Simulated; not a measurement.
# F2 on Si (111), part 2 of 3

Aim: for Si, adsorb F2 from several starts and take the binding apart.

DFT PBE+D3(BJ), scalar-relativistic, plane waves, PAW.

**3. The lowest end once more, with its density**

Input file input.yaml:

```yaml
crystal:
  lattice:
    - [7.6671877214, 0.0, 0.0]
    - [-3.8335938607, 6.6399793423, 0.0]
    - [0.0, 0.0, 24.9771453499]
  atoms:
    - { symbol: Si, position: [0.6666666667, 0.3333333333, 0.3853322654] }
    - { symbol: Si, position: [0.6666666667, 0.8333333333, 0.3853322654] }
    - { symbol: Si, position: [0.1666666667, 0.3333333333, 0.3853322654] }
    - { symbol: Si, position: [0.1666666667, 0.8333333333, 0.3853322654] }
    - { symbol: Si, position: [0.5, 0.5, 0.4166620695] }
    - { symbol: Si, position: [0.5, 0.0, 0.4166620695] }
    - { symbol: Si, position: [0.0, 0.5, 0.4166620695] }
    - { symbol: Si, position: [0.0, 0.0, 0.4166620695] }
    - { symbol: Si, position: [-0.0027310403, 0.4988048601, 0.510630718] }
    - { symbol: Si, position: [0.0004481547, -0.0001072406, 0.5106660812] }
    - { symbol: Si, position: [0.5021425793, 0.4981558234, 0.5101773611] }
    - { symbol: Si, position: [0.5014175376, 0.0029327209, 0.5106362019] }
    - { symbol: Si, position: [0.8335117987, 0.6675845008, 0.54189189] }
    - { symbol: Si, position: [0.8341297312, 0.1661163298, 0.5416695337] }
    - { symbol: Si, position: [0.33423309, 0.6659430055, 0.5386078191] }
    - { symbol: Si, position: [0.3327568406, 0.166829723, 0.541898785] }
    - { symbol: F, position: [0.6663483992, 0.3330903182, 0.3205302731] }
    - { symbol: F, position: [0.6658618625, 0.8330940742, 0.320532431] }
    - { symbol: F, position: [0.1671245952, 0.3340537981, 0.3205322138] }
    - { symbol: F, position: [0.167224544, 0.8331498332, 0.320530942] }
    - { symbol: H, position: [0.8302775291, 0.6650405763, 0.6018173162] }
    - { symbol: H, position: [0.8337767932, 0.1666799729, 0.601724973] }
    - { symbol: H, position: [0.233680745, 0.7688543129, 0.6467295198] }
    - { symbol: H, position: [0.3353633135, 0.170251048, 0.6018205376] }
    - { symbol: F, position: [0.3366607456, 0.6632528202, 0.6052692487] }
    - { symbol: F, position: [0.1689439315, 0.8347648072, 0.6616647279] }
basis:
  ecutwfc: 420
kpoints:
  mp_grid: { grid: [3, 3, 1] }
hamiltonian:
  xc: pbe
  dispersion: d3bj
scf:
  occupations: { method: gaussian, width: 0.05 }
output:
  forces: true
  eigenvalues: true
  write_density: true
  volumetric_format: npy
efield:
  axis: 3
  dipole_correction: true
  ramp_width: 0.04
```

Command:

```bash
dft run input.yaml --threads 4 --pin off --max-ram 10240MiB --backend cpu --events-out ev --progress --plain --runs-dir out
```

Standard output:

```text
Warning: RAYON_NUM_THREADS=4 ignored (pool sized by the plan → 4); use --threads N
Engine: dft, aarch64-unknown-linux-gnu
Pseudopotentials: kind: paw
Pseudopotential: Si, paw, valence charge 4, recommended cutoff 420 eV (normal), Si.paw
Pseudopotential: F, paw, valence charge 7, recommended cutoff 420 eV (normal), F.paw
Pseudopotential: H, paw, valence charge 1, recommended cutoff 420 eV (normal), H.paw
Functional definition: PBE
  parameter kappa = 0.804
  parameter beta = 0.06672455060314922
  exchange = pbe_x(kappa = kappa, mu = beta*pi^2/3)
  correlation = pbe_c(beta = beta)
Crystal: 26 atoms, lattice volume = 1271.586 Å³
Basis set: ecut = 420 eV, 24845 PW (Γ), exchange–correlation on 108×108×360 points (8 copies of the dense FFT grid, shifted against one another)
Bands: 81, of which v1, the nominal top of the filled ones, is band 55 counted from 1 (54 counted from 0)
Symmetry: 1 space group operations
Space group: P1 (ITA 1), of the structure as read, at distance tolerance 1.1e-4 Å
k-points: 5 of 9 (time reversal used)
Non-local potential: Si, projectors of the file, l = 0: 2, l = 1: 2, l = 2: 2
Non-local potential: F, projectors of the file, l = 0: 2, l = 1: 2, l = 2: 1
Non-local potential: H, projectors of the file, l = 0: 2, l = 1: 1
PAW form: soft (Blöchl's): semilocal exchange-correlation on the pseudo side does not see the compensation charge
PAW one-centre angular grid: Si, 110 points (default); XC on 64 Gauss nodes
PAW one-centre angular grid: F, 110 points (default); XC on 64 Gauss nodes
PAW one-centre angular grid: H, 110 points (default); XC on 64 Gauss nodes
Initial density: superposition of atomic densities (neutral atoms: chi_scale 0, normalization atom), corrected by the library's trained network
Initial wavefunctions: pseudopotential atomic-orbital guess
Functional: x = pbe(κ = 0.804, μ = 0.2195149727645171), c = pbe(β = 0.06672455060314922)
SCF iter   1: F=—  HF=-15093.946727 eV  |F-HF|=—  |Δ(HF+E_count)|=         —  Δρ=1.91e-3  dr2=2.69e-1  ethr=1.77e-3  p=0.255 e·Å  D=3.63e-2 V/Å  ΔV_dip=-0.91 eV  dr2_dipole=1.40e-2  V_vac-E_F(+/−)=4.60/5.51 eV  ⟨swp⟩=8.2  Hψ=2292  notcnv=0  defer=31
efield: sawtooth ramp at fractional position 0.9711 (placed from the atoms, in the widest stretch of the axis that holds none; the zero of the levels goes with the place), width 0.0400; the density the first Hamiltonian is built on has a dipole p = 0.255 e·Å; the dipole correction subtracts the counter field D = 3.63e-2 V/Å, which shifts the + side's vacuum level by -0.91 eV against the − side's; the planar-averaged density in the ramp window peaks in size at 4.5e-6 e/Å³
preconditioner: auto → Resta (q_TF=auto, 1.814 Å⁻¹)  ε∞=2.3  [insulator: Δε(μ)=1.088 eV  Ē_g=9.036 eV  σ=0.050 eV  W_gap=1.00  n_scr=134 (ndim 8)  ℏωp=10.3 eV  f_vac=0.627  D(μ)=0.00/eV (n_scr^D=0)  ε∞_Penn≈2.3  vacuum switching on, ρ_ref=5.9e-3 e/Å³]
SCF iter   2: F=—  HF=-15093.905696 eV  |F-HF|=—  |Δ(HF+E_count)|=   4.10e-2  Δρ=1.16e-3  dr2=4.63e-2  ethr=2.45e-4  p=0.167 e·Å  D=2.38e-2 V/Å  ΔV_dip=-0.59 eV  dr2_dipole=1.11e-2  V_vac-E_F(+/−)=5.10/5.69 eV  ⟨swp⟩=3.8  Hψ=722  notcnv=0  defer=102
SCF iter   3: F=—  HF=-15093.900293 eV  |F-HF|=—  |Δ(HF+E_count)|=   5.40e-3  Δρ=5.23e-4  dr2=8.91e-3  ethr=4.20e-5  p=0.237 e·Å  D=3.38e-2 V/Å  ΔV_dip=-0.84 eV  dr2_dipole=4.79e-4  V_vac-E_F(+/−)=5.01/5.85 eV  ⟨swp⟩=2.2  Hψ=504  notcnv=0  defer=102
SCF iter   4: F=—  HF=-15093.901185 eV  |F-HF|=—  |Δ(HF+E_count)|=   8.91e-4  Δρ=2.69e-4  dr2=2.38e-3  ethr=8.10e-6  p=0.230 e·Å  D=3.27e-2 V/Å  ΔV_dip=-0.82 eV  dr2_dipole=2.43e-4  V_vac-E_F(+/−)=5.10/5.92 eV  ⟨swp⟩=2.2  Hψ=524  notcnv=0  defer=99
SCF iter   5: F=—  HF=-15093.901800 eV  |F-HF|=—  |Δ(HF+E_count)|=   6.15e-4  Δρ=1.23e-4  dr2=2.17e-4  ethr=2.16e-6  p=0.245 e·Å  D=3.49e-2 V/Å  ΔV_dip=-0.87 eV  dr2_dipole=4.50e-6  V_vac-E_F(+/−)=5.13/6.00 eV  ⟨swp⟩=2.0  Hψ=640  notcnv=0  defer=99
SCF iter   6: F=—  HF=-15093.901802 eV  |F-HF|=—  |Δ(HF+E_count)|=   1.61e-6  Δρ=4.73e-5  dr2=2.03e-5  ethr=1.98e-7  p=0.246 e·Å  D=3.50e-2 V/Å  ΔV_dip=-0.87 eV  dr2_dipole=7.10e-8  V_vac-E_F(+/−)=5.14/6.02 eV  ⟨swp⟩=2.0  Hψ=564  notcnv=0  defer=99
SCF iter   7: F=—  HF=-15093.901889 eV  |F-HF|=—  |Δ(HF+E_count)|=   8.72e-5  Δρ=1.44e-5  dr2=2.08e-6  ethr=1.85e-8  p=0.247 e·Å  D=3.51e-2 V/Å  ΔV_dip=-0.88 eV  dr2_dipole=9.19e-8  V_vac-E_F(+/−)=5.14/6.02 eV  ⟨swp⟩=2.0  Hψ=576  notcnv=0  defer=99
SCF iter   8: F=—  HF=-15093.901891 eV  |F-HF|=—  |Δ(HF+E_count)|=   1.92e-6  Δρ=5.74e-6  dr2=2.86e-7  ethr=1.89e-9  p=0.247 e·Å  D=3.51e-2 V/Å  ΔV_dip=-0.88 eV  dr2_dipole=1.01e-8  V_vac-E_F(+/−)=5.14/6.02 eV  ⟨swp⟩=2.8  Hψ=589  notcnv=0  defer=99
SCF iter   9: F=-15093.901891 eV  HF=-15093.901891 eV  |F-HF|=6.61e-8  |Δ(HF+E_count)|=   1.09e-7  Δρ=1.47e-6  dr2=1.88e-8  ethr=9.09e-11  p=0.247 e·Å  D=3.51e-2 V/Å  ΔV_dip=-0.88 eV  dr2_dipole=4.79e-12  V_vac-E_F(+/−)=5.14/6.02 eV  ⟨swp⟩=19.8  Hψ=3025  notcnv=0
SCF 1 converged in 9 iterations: F = -15093.901891 eV  dr2 = 1.88e-8
SCF converged after 9 iterations
Free energy (F): -15093.901891 eV
Harris-Foulkes:  -15093.901891 eV  (|F-HF|=6.61e-8)
Internal energy: -15093.901891 eV  (E = F + TS)
E sigma→0 (E₀):  -15093.901891 eV
Fermi energy:    -1.919777 eV
Dipole field:    D = 0.035131 V/Å  (p = 0.246875 e·Å, saw-weighted, corrected)
Work function:   Φ+ = 5.1447 eV   Φ− = 6.0222 eV
Levels:          The Fermi level and band energies are counted from a zero that moves with the ramp; work functions are not
--- Per-component energies (eV) ---
  E_band       = -1081.467957
  E_kinetic    = 1944.325962
  E_local      = -39936.165489  (includes V_loc(G=0)·N_el)
  E_nonlocal   = 859.916628
  E_hartree    = 18945.391591
  E_xc         = -1395.431802
  E_vxc        = -1404.543149  (∫ρ·V_xc dr)
  E_paw        = -9410.545692  (= ΣΔE_a)
  E_vpaw       = -439.366253  (= ΣTr[D̂ρ^β])
  E_aug_tail   = 0.007673  (compensation charges beyond the density's cutoff)
  E_efield     = 0.004336  (sawtooth field / dipole correction)
  E_vefield    = 3.578763  (∫n·V_field dr)
  E_ewald      = 13902.602199
  E_disp       = -4.007297  (pairwise vdW)
  E_smearing   = -0.000000  (= −TS)
  E_closure    = -0.000000  (closes the sum)
  Σ components = -15093.901891   (vs F -15093.901891, Δ=0.00e0)
--- Forces (eV/Å), atoms counted from 1 ---
  atom   1  Si    -0.01542446     0.00396435     0.17103264
  atom   2  Si     0.01184100    -0.00351075     0.18377419
  atom   3  Si     0.01191412    -0.01144247     0.18323842
  atom   4  Si    -0.01395031     0.01093595     0.18242973
  atom   5  Si     0.00226228     0.00099191    -0.24810733
  atom   6  Si     0.00191309    -0.00012548    -0.15255840
  atom   7  Si     0.00118909     0.00034256    -0.16056166
  atom   8  Si     0.00197968     0.00007530    -0.15429188
  atom   9  Si    -0.00471482     0.00243986    -0.00079896
  atom  10  Si     0.00152349    -0.00170574    -0.00091993
  atom  11  Si     0.00051747    -0.00010694     0.00254494
  atom  12  Si    -0.00562109     0.00212305     0.00135343
  atom  13  Si    -0.00177336    -0.00139638    -0.00175691
  atom  14  Si     0.00053554    -0.00058154    -0.00319146
  atom  15  Si     0.00724260    -0.00285053     0.01249765
  atom  16  Si     0.00126368     0.00201944    -0.00209530
  atom  17  F      0.00746727    -0.00038703    -0.00161721
  atom  18  F      0.00147340     0.00340249    -0.00272863
  atom  19  F     -0.00478118    -0.00109774    -0.00230665
  atom  20  F      0.00000973    -0.00231791     0.00012624
  atom  21  H      0.00041722     0.00120335     0.00113541
  atom  22  H     -0.00052334    -0.00076571     0.00048709
  atom  23  H      0.00435723    -0.00395341     0.00630073
  atom  24  H     -0.00133929    -0.00157242     0.00012476
  atom  25  F     -0.00475918     0.00386188    -0.01508726
  atom  26  F     -0.00301710     0.00045246     0.00100752
  max |Σ_I F_I| component: 3.12e-5 eV/Å
--- Band table (eV; the first three rows and the last of 5) ---
  k-point 0: bands = ["-27.6796", "-26.9265", "-26.9040", "-26.9008", "-26.8990", "-26.6768", "-13.9288", "-12.7442", "-11.8896", "-11.8015", "-11.7906", "-11.3632", "-11.0748", "-11.0644", "-10.6390", "-10.1924", "-10.1390", "-10.1259", "-9.5892", "-9.4392", "-9.3978", "-9.3621", "-8.7967", "-8.4011", "-8.3581", "-8.1088", "-8.0682", "-8.0596", "-7.6867", "-7.6861", "-7.6849", "-7.6743", "-7.5358", "-7.5357", "-7.4812", "-7.4785", "-7.2406", "-6.5560", "-6.4757", "-6.1524", "-6.0226", "-5.1804", "-4.7970", "-4.7900", "-4.7852", "-4.7497", "-4.6128", "-4.6091", "-3.7444", "-3.7223", "-3.7220", "-3.2326", "-3.2303", "-2.4726", "-2.4716", "-1.3691", "-1.2821", "-1.2758", "-1.0341", "-0.7989", "-0.5122", "-0.4996", "-0.4632", "-0.2173", "-0.1090", "-0.1049", "0.8241", "0.8352", "0.9072", "1.1932", "1.1945", "1.2293", "1.2706", "1.4709", "2.1253", "2.4820", "2.6538", "2.6606", "3.0529", "3.3035", "3.3874"]
  k-point 1: bands = ["-27.6796", "-26.9204", "-26.9083", "-26.9013", "-26.9002", "-26.6768", "-13.6185", "-12.7393", "-12.4599", "-11.9879", "-11.9456", "-11.6922", "-11.2219", "-11.0315", "-10.6155", "-10.0945", "-10.0306", "-9.7289", "-9.5526", "-9.2510", "-9.1122", "-8.8720", "-8.5129", "-8.3408", "-8.2617", "-8.0318", "-8.0197", "-7.9049", "-7.7999", "-7.7971", "-7.6817", "-7.6478", "-7.5729", "-7.4518", "-7.2760", "-7.1649", "-6.7474", "-6.5010", "-6.4323", "-6.1643", "-5.9929", "-5.6361", "-5.6275", "-5.3591", "-4.9208", "-4.8212", "-4.7793", "-4.6963", "-4.5173", "-4.4998", "-4.4267", "-4.0706", "-3.7850", "-3.4902", "-2.8780", "-1.1724", "-0.6194", "-0.3321", "-0.2039", "-0.1894", "0.0681", "0.3684", "0.5018", "0.6289", "0.6435", "0.9474", "1.0853", "1.2765", "1.4404", "1.5459", "1.5688", "1.6259", "1.7130", "1.7476", "2.4304", "2.4599", "2.6164", "2.7586", "3.0046", "3.3759", "3.4374"]
  k-point 2: bands = ["-27.6796", "-26.9204", "-26.9083", "-26.9012", "-26.9004", "-26.6768", "-13.6185", "-12.7395", "-12.4599", "-11.9880", "-11.9452", "-11.6923", "-11.2216", "-11.0317", "-10.6152", "-10.0956", "-10.0309", "-9.7281", "-9.5527", "-9.2514", "-9.1117", "-8.8720", "-8.5136", "-8.3404", "-8.2615", "-8.0318", "-8.0200", "-7.9049", "-7.8000", "-7.7971", "-7.6816", "-7.6478", "-7.5728", "-7.4517", "-7.2759", "-7.1643", "-6.7490", "-6.4985", "-6.4320", "-6.1665", "-5.9918", "-5.6364", "-5.6275", "-5.3588", "-4.9206", "-4.8207", "-4.7787", "-4.6966", "-4.5176", "-4.5005", "-4.4269", "-4.0711", "-3.7853", "-3.4901", "-2.8778", "-1.1728", "-0.6198", "-0.3313", "-0.2047", "-0.1896", "0.0683", "0.3691", "0.5016", "0.6293", "0.6436", "0.9473", "1.0854", "1.2780", "1.4402", "1.5450", "1.5687", "1.6254", "1.7137", "1.7487", "2.4298", "2.4587", "2.6168", "2.7572", "3.0060", "3.3752", "3.4375"]
  k-point 4: bands = ["-27.6796", "-26.9205", "-26.9074", "-26.9033", "-26.8990", "-26.6768", "-13.6183", "-12.7379", "-12.4589", "-12.0039", "-11.9370", "-11.6872", "-11.2416", "-11.0234", "-10.5729", "-10.1279", "-10.0281", "-9.7264", "-9.5543", "-9.2601", "-9.1448", "-8.8268", "-8.4879", "-8.3777", "-8.2543", "-8.0336", "-8.0209", "-7.9019", "-7.7993", "-7.7970", "-7.6819", "-7.6479", "-7.5728", "-7.4521", "-7.2769", "-7.1641", "-6.7195", "-6.5561", "-6.4422", "-6.0591", "-6.0521", "-5.6356", "-5.6279", "-5.3705", "-4.9251", "-4.8203", "-4.7833", "-4.6811", "-4.5141", "-4.5109", "-4.4249", "-4.0730", "-3.7831", "-3.4901", "-2.8781", "-1.1731", "-0.6210", "-0.3446", "-0.1933", "-0.1851", "0.0693", "0.3660", "0.5201", "0.6315", "0.6420", "0.9508", "1.1163", "1.2472", "1.4313", "1.5214", "1.5709", "1.6263", "1.7244", "1.7369", "2.4331", "2.4730", "2.6162", "2.7428", "2.9915", "3.4150", "3.4217"]
```

It took 23 s on 4 threads of Arm Neoverse V1, shared host; peak memory 2.3 GiB.

Read from this run: gap on the mesh 1.10 eV; ionisation potential 5.70 eV (top face), 6.57 eV (bottom face); electron affinity 4.59 eV (top face), 5.47 eV (bottom face); dipole along +c 0.247 e·Å per cell.

Density in a lattice plane of the grid's cell (edges 7.67 and 24.98 Å, at 0.663 of the third edge), which holds Si and H and F. It is the smooth density of the valence electrons, not physical close to the nuclei.

Values in e/Å³, 12 rows by 6 columns:
```
0.00 0.00 0.00 0.00 0.00 0.00
0.00 0.00 0.00 0.00 0.00 0.00
0.00 0.00 0.00 0.00 0.00 0.00
0.05 0.08 0.01 0.00 0.00 0.00
0.06 0.06 3.07 0.07 0.06 0.99
0.21 0.22 0.22 0.22 0.22 0.22
0.28 0.27 0.03 0.29 0.27 0.04
0.06 0.05 0.01 0.06 0.05 0.01
0.00 0.00 0.00 0.00 0.00 0.00
0.00 0.00 0.00 0.00 0.00 0.00
0.00 0.00 0.00 0.00 0.00 0.00
0.00 0.00 0.00 0.00 0.00 0.00
```
Columns run along the first of these edges and rows up along the second, over one cell in 6 and 12 even steps from the bottom left corner. Atoms in the plane (fractional): Si at (0.83, 0.54), Si at (0.33, 0.54), H at (0.83, 0.60), F at (0.34, 0.61).

[end of part 2 of 3]
